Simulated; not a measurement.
# Hf3Te2: what changed settings do, part 2 of 2

The task: vary one input for Hf3Te2 at random, run each variation, and where one fails, undo its changes one group at a time.

DFT PBE, scalar-relativistic, plane waves, PAW for the reference; the trials change it, as their inputs show. Earlier steps stand in the parts before.

These settings were drawn at random to show what each does; none of the numbers is a converged property of the crystal.

The input of step 2, to which the differences refer:

```yaml
crystal:
  lattice:
    - [-1.8418260314, 1.8418260314, 9.3584356443]
    - [1.8418260314, -1.8418260314, 9.3584356443]
    - [1.8418260314, 1.8418260314, -9.3584356443]
  atoms:
    - { symbol: Hf, position: [0.9075946, 0.9075946, 0.0] }
    - { symbol: Hf, position: [0.09240541, 0.09240541, 0.0] }
    - { symbol: Hf, position: [0.5, 0.5, 0.0] }
    - { symbol: Te, position: [0.33751677, 0.33751677, 0.0] }
    - { symbol: Te, position: [0.66248323, 0.66248323, 0.0] }
basis:
  ecutwfc: 420
kpoints:
  mp_grid: { grid: [6, 6, 6] }
hamiltonian:
  xc: pbe
scf:
  occupations: { method: gaussian, width: 0.1 }
output:
  forces: true
  stress: true
  eigenvalues: true
```

**5. Trial 3**

Input file input.yaml:

```yaml
crystal:
  lattice:
    - [-1.8418260314, 1.8418260314, 9.3584356443]
    - [1.8418260314, -1.8418260314, 9.3584356443]
    - [1.8418260314, 1.8418260314, -9.3584356443]
  atoms:
    - { symbol: Hf, position: [1.479594595, 0.946594595, 0.152] }
    - { symbol: Hf, position: [0.664405405, 0.131405405, 0.152] }
    - { symbol: Hf, position: [1.072, 0.539, 0.152] }
    - { symbol: Te, position: [0.90951677, 0.37651677, 0.152] }
    - { symbol: Te, position: [1.23448323, 0.70148323, 0.152] }
basis:
  ecutwfc: 420
  ecutrho_ratio: 6
kpoints:
  mp_grid: { grid: [1, 1, 4] }
hamiltonian:
  xc: pbe
scf:
  occupations: { method: fixed }
  mixing: { beta: 0.24, globalisation: backtrack }
  max_iter: 72
output:
  forces: true
  stress: true
  eigenvalues: true
```

Run with:

```bash
dft run input.yaml --threads 1 --pin off --max-ram 1331MiB --backend cpu --events-out ev --progress --plain --runs-dir out
```

What it wrote:

```text
Warning: crystal.symmetry: narrowed to the stabiliser of the k-point mesh — unitary ops 16 → 8; excluded 8 operations that carry a point of the 1×1×4 mesh (shift [0, 0, 0]) off the mesh (the run samples exactly the mesh kpoints.mp_grid names, as under crystal.symmetry.detect: false, and its converged state has the mesh's symmetry, not the crystal's; ε∞, the Born charges and the force constants of a linear response (`dielectric:` by the response, `phonons.method: dfpt`) are averaged over those of the crystal's operations that the state keeps within a tolerance, where `mesh_tensors`, `unaveraged_element` or `gamma_mean_max_change_ev_ang2` stands beside them; a row that `dielectric.field_direction` solves alone is averaged likewise, with nothing beside; a Γ-centred mesh of equal divisions is mapped onto itself by every operation and keeps the whole group, as does a half-shifted one under kpoints.further_shifts: images)
Warning: RAYON_NUM_THREADS=1 ignored (pool sized by the plan → 1); use --threads N
basis.fft_grid_basis auto: the FFT boxes are laid along the combinations [[1, 0, 1], [0, 1, 1], [0, 0, 1]] of the cell's own vectors, 3.684, 3.684 and 9.714 Å long. The dense box has 32×32×80 points. Along the cell's own vectors, as sized, it would have 80×80×80, 6.25 times as many. Of the 16 symmetry operations that the crystal satisfies within crystal.symmetry.tolerance (time reversal apart; of a slab, those that keep its plane) the dense box along the cell's own vectors carries 16, and the one as laid loses 12 of those. basis.fft_grid_basis: typed keeps the cell's own vectors: state it where this run's energies or levels are differenced outside the engine with another run's, or held beside a run that keeps those vectors.
Engine: dft, aarch64-unknown-linux-gnu
Pseudopotentials: kind: paw
Pseudopotential: Hf, paw, valence charge 26, recommended cutoff 420 eV (normal), Hf.paw
Pseudopotential: Te, paw, valence charge 16, recommended cutoff 420 eV (normal), Te.paw
Functional definition: PBE
  parameter kappa = 0.804
  parameter beta = 0.06672455060314922
  exchange = pbe_x(kappa = kappa, mu = beta*pi^2/3)
  correlation = pbe_c(beta = beta)
Crystal: 5 atoms, lattice volume = 126.987 Å³
Basis set: ecut = 420 eV, 2499 PW (Γ), FFT grids on a1+a3, a2+a3, a3, exchange–correlation on 64×64×160 points (8 copies of the dense FFT grid, shifted against one another)
Bands: 66, of which v1, the nominal top of the filled ones, is band 55 counted from 1 (54 counted from 0)
Symmetry: 8 space group operations
k-points: 3 of 4
Non-local potential: Hf, projectors of the file, l = 0: 3, l = 1: 2, l = 2: 2, l = 3: 3
Non-local potential: Te, projectors of the file, l = 0: 2, l = 1: 2, l = 2: 2, l = 3: 2
PAW form: soft (Blöchl's): semilocal exchange-correlation on the pseudo side does not see the compensation charge
PAW one-centre angular grid: Hf, 590 points (default); XC on 64 Gauss nodes
PAW one-centre angular grid: Te, 590 points (default); XC on 64 Gauss nodes
Initial density: superposition of atomic densities (neutral atoms: chi_scale 0, normalization atom), corrected by the library's trained network
Initial wavefunctions: pseudopotential atomic-orbital guess
Functional: x = pbe(κ = 0.804, μ = 0.2195149727645171), c = pbe(β = 0.06672455060314922)
SCF iter   1: F=—  HF=-61125.787628 eV  |F-HF|=—  |Δ(HF+E_count)|=         —  Δρ=1.31e-2  dr2=3.61e-1  ethr=3.10e-3  ⟨swp⟩=4.7  Hψ=557  notcnv=0  defer=24
preconditioner: auto → Resta (q_TF=auto, 2.664 Å⁻¹)  ε∞=6.1  [insulator: Δε(μ)=0.011 eV  Ē_g=11.848 eV  n_scr=42 (ndim 8)  ℏωp=26.8 eV  f_vac=0.073  ε∞_Penn≈6.1]
SCF iter   2: F=-61125.583510 eV  HF=-61125.757902 eV  |F-HF|=1.74e-1  |Δ(HF+E_count)|=   2.97e-2  Δρ=1.27e-2  dr2=2.91e-1  ethr=9.83e-5  ⟨swp⟩=2.0  Hψ=255  notcnv=0  defer=27  κ⁻¹=1.0e0(r=1)
SCF iter   3: F=-61125.615401 eV  HF=-61125.748318 eV  |F-HF|=1.33e-1  |Δ(HF+E_count)|=   9.58e-3  Δρ=1.27e-2  dr2=2.46e-1  ethr=7.95e-5  ⟨swp⟩=2.0  Hψ=200  notcnv=0  defer=26  κ⁻¹=9.0e-2(r=2)
SCF iter   4: F=-61125.691056 eV  HF=-61125.729770 eV  |F-HF|=3.87e-2  |Δ(HF+E_count)|=   1.85e-2  Δρ=9.08e-3  dr2=1.00e-1  ethr=6.70e-5  ⟨swp⟩=2.0  Hψ=220  notcnv=0  defer=27  κ⁻¹=3.3e-2(r=3)
SCF iter   5: F=-61125.702707 eV  HF=-61125.724374 eV  |F-HF|=2.17e-2  |Δ(HF+E_count)|=   5.40e-3  Δρ=7.25e-3  dr2=5.98e-2  ethr=2.73e-5  ⟨swp⟩=2.0  Hψ=221  notcnv=0  defer=27  κ⁻¹=1.1e-3(r=4)
SCF iter   6: F=-61125.596355 eV  HF=-61125.733210 eV  |F-HF|=1.37e-1  |Δ(HF+E_count)|=   8.84e-3  Δρ=1.52e-2  dr2=2.76e-1  ethr=1.63e-5  ⟨swp⟩=2.3  Hψ=271  notcnv=0  defer=27
step globalisation rejected the trial step at iteration 6: rewound and re-committed at α = 0.500 (was 1.000); the next pass re-solves the rescaled trial
SCF iter   6: F=-61125.638372 eV  HF=-61125.726048 eV  |F-HF|=8.77e-2  |Δ(HF+E_count)|=   1.67e-3  Δρ=1.04e-2  dr2=1.53e-1  ethr=1.63e-5  ⟨swp⟩=2.0  Hψ=205  notcnv=0  defer=27
step globalisation rejected the trial step at iteration 6: rewound and re-committed at α = 0.250 (was 0.500); the next pass re-solves the rescaled trial
SCF iter   6: F=-61125.675914 eV  HF=-61125.724127 eV  |F-HF|=4.82e-2  |Δ(HF+E_count)|=   2.47e-4  Δρ=6.90e-3  dr2=7.58e-2  ethr=1.63e-5  ⟨swp⟩=1.7  Hψ=206  notcnv=0  defer=24  κ⁻¹=2.2e-4(r=5)
SCF iter   7: F=-61125.637940 eV  HF=-61125.725485 eV  |F-HF|=8.75e-2  |Δ(HF+E_count)|=   1.36e-3  Δρ=1.03e-2  dr2=1.52e-1  ethr=1.63e-5  ⟨swp⟩=1.3  Hψ=190  notcnv=0  defer=15
step globalisation rejected the trial step at iteration 7: rewound and re-committed at α = 0.125 (was 0.250); the next pass re-solves the rescaled trial
SCF iter   7: F=-61125.637726 eV  HF=-61125.724422 eV  |F-HF|=8.67e-2  |Δ(HF+E_count)|=   2.96e-4  Δρ=1.02e-2  dr2=1.50e-1  ethr=1.63e-5  ⟨swp⟩=1.0  Hψ=189  notcnv=0  defer=12
step globalisation rejected the trial step at iteration 7: rewound and re-committed at α = 0.062 (was 0.125); the next pass re-solves the rescaled trial
[... 2 lines left out ...]
step globalisation rejected the trial step at iteration 8: rewound and re-committed at α = 0.100 (was 0.200); the next pass re-solves the rescaled trial
[... 1 line left out ...]
step globalisation rejected the trial step at iteration 8: rewound and re-committed at α = 0.050 (was 0.100); the next pass re-solves the rescaled trial
[... 49 lines left out ...]
SCF iter  57: F=—  HF=-61125.734252 eV  |F-HF|=—  |Δ(HF+E_count)|=   6.58e-3  Δρ=7.55e-3  dr2=7.33e-2  ethr=6.21e-6  ⟨swp⟩=2.0  Hψ=213  notcnv=0  defer=24  κ⁻¹=7.8e-10(r=8)
SCF iter  58: F=—  HF=-61125.736812 eV  |F-HF|=—  |Δ(HF+E_count)|=   2.56e-3  Δρ=7.97e-3  dr2=8.17e-2  ethr=6.21e-6  ⟨swp⟩=1.0  Hψ=189  notcnv=0  defer=10  κ⁻¹=6.8e-9(r=8)
SCF iter  59: F=—  HF=-61125.737900 eV  |F-HF|=—  |Δ(HF+E_count)|=   1.09e-3  Δρ=8.14e-3  dr2=8.54e-2  ethr=6.21e-6  ⟨swp⟩=1.0  Hψ=202  notcnv=0  defer=9  κ⁻¹=6.2e-9(r=8)
SCF iter  60: F=—  HF=-61125.737069 eV  |F-HF|=—  |Δ(HF+E_count)|=   8.31e-4  Δρ=8.01e-3  dr2=8.27e-2  ethr=6.21e-6  ⟨swp⟩=1.0  Hψ=189  notcnv=0  defer=9  κ⁻¹=1.3e-8(r=8)
SCF iter  61: F=—  HF=-61125.728018 eV  |F-HF|=—  |Δ(HF+E_count)|=   9.05e-3  Δρ=6.38e-3  dr2=5.26e-2  ethr=6.21e-6  ⟨swp⟩=2.0  Hψ=259  notcnv=0  defer=27  κ⁻¹=8.5e-9(r=8)
SCF iter  62: F=—  HF=-61125.752950 eV  |F-HF|=—  |Δ(HF+E_count)|=   2.49e-2  Δρ=1.65e-2  dr2=3.29e-1  ethr=6.21e-6  ⟨swp⟩=3.0  Hψ=364  notcnv=0  defer=27  κ⁻¹=1.7e-8(r=8)
SCF iter  63: F=—  HF=-61125.749389 eV  |F-HF|=—  |Δ(HF+E_count)|=   3.56e-3  Δρ=1.62e-2  dr2=3.19e-1  ethr=6.21e-6  ⟨swp⟩=1.0  Hψ=189  notcnv=0  defer=17  κ⁻¹=2.2e-8(r=8)
SCF iter  64: F=—  HF=-61125.784838 eV  |F-HF|=—  |Δ(HF+E_count)|=   3.54e-2  Δρ=1.85e-2  dr2=4.18e-1  ethr=6.21e-6  ⟨swp⟩=7.7  Hψ=1246  notcnv=0  κ⁻¹=3.3e-8(r=8)
SCF iter  65: F=—  HF=-61125.784385 eV  |F-HF|=—  |Δ(HF+E_count)|=   4.53e-4  Δρ=1.85e-2  dr2=4.16e-1  ethr=6.21e-6  ⟨swp⟩=2.3  Hψ=542  notcnv=0  κ⁻¹=3.5e-8(r=8)
SCF iter  66: F=—  HF=-61125.784628 eV  |F-HF|=—  |Δ(HF+E_count)|=   2.43e-4  Δρ=1.85e-2  dr2=4.17e-1  ethr=6.21e-6  ⟨swp⟩=2.0  Hψ=531  notcnv=0  κ⁻¹=4.3e-8(r=8)
Error: did not converge after 72 iterations: dr2 = 4.17e-1 (threshold 1.00e-7), under the density mixer `broyden`, which `scf.mixing.algorithm: auto` chose by the deck's other keys (type `scf.mixing.algorithm: broyden` to keep it); at k-index 0, counted from 0 in this SCF's own list of k-points, the highest band that the last eigensolve's fill by count filled, 16.805506 eV, and the lowest that it left empty, 16.814838 eV, lay 9.332e-3 eV apart, the closest at any k-point: where those lie closer than the levels still move from one iteration to the next, and no symmetry of the run holds them equal, such a fill need not settle, and opposed starting moments at zero total moment, or else a narrow smearing, may settle it (`scf.occupations.method`, Limitations, in the input reference); raise `scf.max_iter`, which need not help a stalled SCF, or adjust the mixing (`scf.mixing`) or, under a smearing, its width (`scf.occupations.width`, in either direction: another width is another result); this SCF holds its density and magnetisation to the symmetry operations that it keeps, and cannot end on a state that breaks one of them: if the state sought breaks one, re-run with `crystal.symmetry.detect: false`, without `crystal.symmetry.time_reversal: true`, on a non-collinear deck whose state breaks time reversal, with `crystal.symmetry.time_reversal: false` beside it (there exact exchange or a DFT+U term alone can polarise the run; a magnetic state wants starting moments), where the deck allows it (that run may end on another state, and need not converge either); this run sums exchange and correlation on more points than the dense box has (`basis.xc_grid`), where a deck that converges on the dense box may not converge: try another level (where the key is left out runs that use forces, runs that use the stress, dielectric runs by a finite field, finite-displacement phonons, runs of phonons.displacement_patterns under a GGA or a meta-GGA, phonons by method: dfpt, dielectric runs by the response, runs on support functions, runs on PAW files under a meta-GGA or a hybrid on one, runs at kind: all_electron or under a hybrid on a GGA, runs under a text's formulas of a gradient, and runs on PAW files that evaluate rPW86 or Becke's exchange or LYP's correlation can take a finer level, which can go by the root key accuracy; a number is taken as typed), or, where it is served, `1`, the dense box, on which forces and the stress change with where the atoms sit on the grid; a lower level also moves a field's Born charges, by the response (dielectric, § Limitations, in the input reference) or by a finite field; under a meta-GGA, try another mixer (`scf.mixing.algorithm: anderson`); mind that the stability of the state on which such a run converges can go unchecked at the default of `scf.lower_state_search`; see `basis.xc_grid`, Limitations
```

Run time: 14 s. Hardware: 1 thread of an Arm CPU, shared host; peak memory 0.37 GiB.

The run stops unconverged after 72 SCF iterations.

**6. Trial 3, with the occupations set back**

Changes to input.yaml since step 5:

```diff
@@ -19,3 +19,3 @@
 scf:
-  occupations: { method: fixed }
+  occupations: { method: gaussian, width: 0.1 }
   mixing: { beta: 0.24, globalisation: backtrack }
```

Run with:

```bash
dft run input.yaml --threads 1 --pin off --max-ram 1331MiB --backend cpu --events-out ev --progress --plain --runs-dir out
```

What it wrote (excerpt; [...] marks lines left out):

```text
Warning: crystal.symmetry: narrowed to the stabiliser of the k-point mesh — unitary ops 16 → 8; excluded 8 operations that carry a point of the 1×1×4 mesh (shift [0, 0, 0]) off the mesh (the run samples exactly the mesh kpoints.mp_grid names, as under crystal.symmetry.detect: false, and [...]
Warning: RAYON_NUM_THREADS=1 ignored (pool sized by the plan → 1); use --threads N
[...]
Pseudopotentials: kind: paw
Pseudopotential: Hf, paw, valence charge 26, recommended cutoff 420 eV (normal), Hf.paw
Pseudopotential: Te, paw, valence charge 16, recommended cutoff 420 eV (normal), Te.paw
Functional definition: PBE
[...]
Crystal: 5 atoms, lattice volume = 126.987 Å³
Basis set: ecut = 420 eV, 2499 PW (Γ), FFT grids on a1+a3, a2+a3, a3, exchange–correlation on 64×64×160 points (8 copies of the dense FFT grid, shifted against one another)
Bands: 66, of which v1, the nominal top of the filled ones, is band 55 counted from 1 (54 counted from 0)
Symmetry: 8 space group operations
k-points: 3 of 4
[...]
SCF iter   1: F=—  HF=-61126.539190 eV  |F-HF|=—  |Δ(HF+E_count)|=         —  Δρ=1.41e-2  dr2=4.12e-1  ethr=3.10e-3  ⟨swp⟩=6.0  Hψ=643  notcnv=0
[...]
SCF iter  11: F=-61126.476329 eV  HF=-61126.476329 eV  |F-HF|=4.30e-8  |Δ(HF+E_count)|=   7.64e-8  Δρ=6.50e-6  dr2=7.56e-8  ethr=2.73e-11  ⟨swp⟩=11.7  Hψ=975  notcnv=0
[...]
SCF converged after 11 iterations
Stability not checked: this state was not tested for a lower state beside it, because the mixer in use, unlike msr1, does not test its closes by its own steps (another_mixer; see scf.mixing.algorithm and scf.lower_state_search)
Free energy (F): -61126.476329 eV
[...]
E sigma→0 (E₀):  -61126.457705 eV
Entropy (-TS):   -0.037248 eV (-7.450 meV/atom)
Fermi energy:    15.332226 eV
[...]
--- Forces (eV/Å), atoms counted from 1 ---
  atom   1  Hf    -0.00000000     0.00000000    -0.40829423
  atom   2  Hf     0.00000000     0.00000000     0.40829423
  atom   3  Hf     0.00000000     0.00000000     0.00000000
  atom   4  Te     0.00000000     0.00000000    -0.02240146
  atom   5  Te     0.00000000     0.00000000     0.02240146
[...]
--- Stress (GPa, compression-positive) ---
        0.747545      -0.968502      -0.000000
       -0.968502       0.747545       0.000000
       -0.000000       0.000000       2.893756
  P = ⅓ Tr σ = 1.4629 GPa (14.629 kbar)
--- Band table (eV) ---
[...]
```

It took 4.1 s on 1 thread of an Arm CPU, shared host; peak memory 0.39 GiB.

The run converges in 11 SCF iterations on 3 irreducible k-points: energy 107 meV per atom above the reference, pressure 1.46 GPa, largest force 0.408 eV/Å, no gap on the mesh. It warns that the mesh lowers the symmetry.

**7. Summary of the trials**

The summary covers parts 1 to 2.

```
trial                                                                    keys drawn  first outcome         set back  last run, energy against the reference (per atom)  its CPU time
    1         the band count, the wavefunction cutoff, the SCF limits, the k-points      converged             none                                           24.6 meV           6 s
    2                                      the wavefunction cutoff, the occupations      converged             none                                            1.95 eV         8.6 s
    3  the structure, the k-points, the mixing, the occupations, the density cutoff  not converged  the occupations                                            107 meV         4.1 s
```

Of the 3 drawn inputs in this table 2 converged at once. Energies (at zero smearing) are compared only where functional, U, dispersion, potentials, charge, fields and number of atoms are the reference's. The inputs are trials, many of them unsound on purpose. Their numbers show the effect of the settings and aren't properties of the material.
